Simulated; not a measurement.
The system is MoPd.

```
Pd Mo
1.0
     2.79390    0.00000    0.00000
    -1.39695    2.41958    0.00000
     0.00000    0.00000    4.56637
Pd Mo
1 1
Direct
  0.33333 0.66667 0.00000
  0.66667 0.33333 0.50000
```

The cell comes from a database or a generator and needn't be the stable form of this composition.

```yaml
Program: an electronic-structure code
Task: relaxation of cell and atoms
Functional: B3LYP
Potentials_or_basis: built-in PAW
Cutoff: "420 eV (not typed: the program's choice for these potentials)"
k_mesh: 6 × 6 × 3
Occupations: fermi-dirac, width 0.05 eV
Spin: no spin polarisation
```

At the start: volume 15.43 Å³/atom.

Problem. How do energy, volume and symmetry change on relaxing?

Solution. It ends after 4 steps and the volume is 15.54 Å³/atom (+0.7 %); space group P-6m2 (No. 187, to 0.05 Å).

Step by step:
```tsv
step	energy change (eV)	largest force (eV/Å)	volume (Å³)
1	0.0000	0.0000	30.87
2	-0.0096	0.0000	31.10
3	-0.0096	0.0000	31.07
4	-0.0098	0.0000	31.07
```

Final structure:
```yaml
crystal:
  lattice:
    - [2.78124, 0.00000, 0.00000]
    - [-1.39062, 2.40862, 0.00000]
    - [0.00000, 0.00000, 4.63876]
  atoms:
    - { symbol: Pd, position: [0.33333, 0.66667, 0.00000] }
    - { symbol: Mo, position: [0.66667, 0.33333, 0.50000] }
```

Caveat: the k mesh is coarse (spacing up to 0.46 Å⁻¹), so the values aren't converged, least of all with exact exchange; the plane-wave basis is chosen anew once the cell has moved, so the energies of steps on either side of that aren't comparable; the PAW data sets come from PBE, with cores solved anew for the run's functional, which leaves a small shift of forces and pressure.

Cost: the B3LYP cell relaxation behind this (2 atoms in its input) needed 39 s on one NVIDIA H100 GPU, with 2 threads of AMD EPYC 7R13 (Zen 3). The host was shared with other jobs. The program was a development build.
